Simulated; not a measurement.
# IrRu (P-6m2): equation of state

Aim: energy against volume of IrRu in PBE, for its equilibrium volume and stiffness.

Everything below comes from runs of the program. Logs are shortened: lines on timing, memory, paths and dates and some standing lists are left out, and cuts for length are marked.

## (1) The crystal as given

Symmetry: P-6m2, No. 187, hexagonal system. The conventional cell has a = 2.725 Å, b = 2.725 Å, c = 4.331 Å, α = 90.00°, β = 90.00°, γ = 120.00°. Ir (site symmetry -6m2) has 6 Ru at 2.68 Å and 6 Ir at 2.72 Å as nearest neighbours. Ru (site symmetry -6m2) has 6 Ir at 2.68 Å and 6 Ru at 2.72 Å as nearest neighbours.

The cell comes from a database or a generator and needn't be the stable form of this composition.

## (2) Equation of state, PBE

Potentials or basis: all-electron LAPW, scalar-relativistic.

This step only gathers the single runs of the series.

What came out:

```yaml
Equilibrium_volume: 14.13 Å³/atom
Bulk_modulus_at_fixed_shape_and_positions: 331 GPa
Pressure_derivative_of_the_bulk_modulus: 5.0
```

Energy against volume, from the lowest point:
| volume (Å³/atom) | energy (meV/atom) |
| --- | --- |
| 13.089 | 92.00 |
| 13.367 | 47.16 |
| 13.645 | 18.01 |
| 13.924 | 2.80 |
| 14.202 | 0.00 |
| 14.481 | 8.22 |
| 14.759 | 26.22 |

Caveat: the cell was scaled at fixed shape and fractional positions, which overstates the stiffness of a crystal with free parameters, most of all of layers and chains. Spin-orbit coupling is left out, which matters for the levels of Ir.

A run of the PBE equation of state behind this (2 atoms in its input) took 14 min of wall time on one thread of Arm Neoverse N1. The host was shared, so the time is rough. The program was a development build.
